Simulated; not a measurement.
Program: an electronic-structure code.

Input:

```yaml
crystal:
  lattice:
    - [5.494458, -3.310799, 0.0]
    - [5.494458, 3.310799, 0.0]
    - [0.0, 0.0, 5.207881]
  atoms:
    - { symbol: Cu, position: [0.68815871, 0.27569617, 0.27750802] }
    - { symbol: Cu, position: [0.25082993, 0.74268255, 0.75741885] }
    - { symbol: B, position: [0.05255474, 0.69535674, 0.27755654] }
    - { symbol: B, position: [0.26574821, 0.28791001, 0.51310589] }
    - { symbol: B, position: [0.28268774, 0.91488089, 0.2623994] }
    - { symbol: B, position: [0.67970718, 0.06683935, 0.76890164] }
    - { symbol: B, position: [0.69281409, 0.69327498, 0.04109695] }
    - { symbol: B, position: [0.66912595, 0.70413622, 0.54090549] }
    - { symbol: B, position: [0.89732743, 0.29920103, 0.77698823] }
    - { symbol: B, position: [0.27249637, 0.30550375, 0.00790112] }
    - { symbol: O, position: [0.05750103, 0.91282675, 0.24714327] }
    - { symbol: O, position: [0.16566258, 0.23364296, 0.76624212] }
    - { symbol: O, position: [0.22354855, 0.19023885, 0.25623485] }
    - { symbol: O, position: [0.80456836, 0.42636777, 1.01161479] }
    - { symbol: O, position: [0.76333636, 0.44424805, 0.5697627] }
    - { symbol: O, position: [0.4054613, 0.82004346, 0.49977549] }
    - { symbol: O, position: [0.43443067, 0.80717558, 0.04125924] }
    - { symbol: O, position: [0.75019992, 0.79769577, 0.79484719] }
    - { symbol: O, position: [0.90562597, 0.06836957, 0.76113632] }
    - { symbol: O, position: [0.17285497, 0.54588786, 0.05206337] }
    - { symbol: O, position: [0.522891, 0.20915275, 0.97366953] }
    - { symbol: O, position: [0.52917082, 0.17109053, 0.53121264] }
    - { symbol: O, position: [0.79864041, 0.72160988, 0.28768546] }
    - { symbol: O, position: [0.19808143, 0.53955317, 0.47977197] }
basis:
  ecutwfc: 420.0
kpoints:
  mp_grid: { grid: [2, 2, 2] }
hamiltonian:
  xc: pbe
  dispersion: d3bj
scf:
  occupations: { method: fermi_dirac, width: 0.05 }
  lower_state_search: "off"
  max_iter: 78
md:
  timestep: 1
  n_steps: 25
  ensemble: nve
  temperature: 800.0
  initial_velocities: maxwell_boltzmann
  seed: 469250
  friction: 0.01
```

Launched with:

```bash
$ dft run input.yaml --threads 1 --pin off --max-ram 3072MiB --backend cpu --events-out ev --progress --plain --runs-dir out
```

Task: Does this input run?

Result: The input was rejected before any iteration.

```
Error: invalid value for `md.friction`: only applies to ensemble: nvt_langevin or npt_langevin — drop it or switch ensemble
```

Timing: the PBE-D3(BJ) dynamics run behind this (24 atoms in its input) lasted 0.02 s of wall time on one thread of AMD EPYC 9R45 (Zen 5). The host was shared, so the time is rough. The program was a development build.
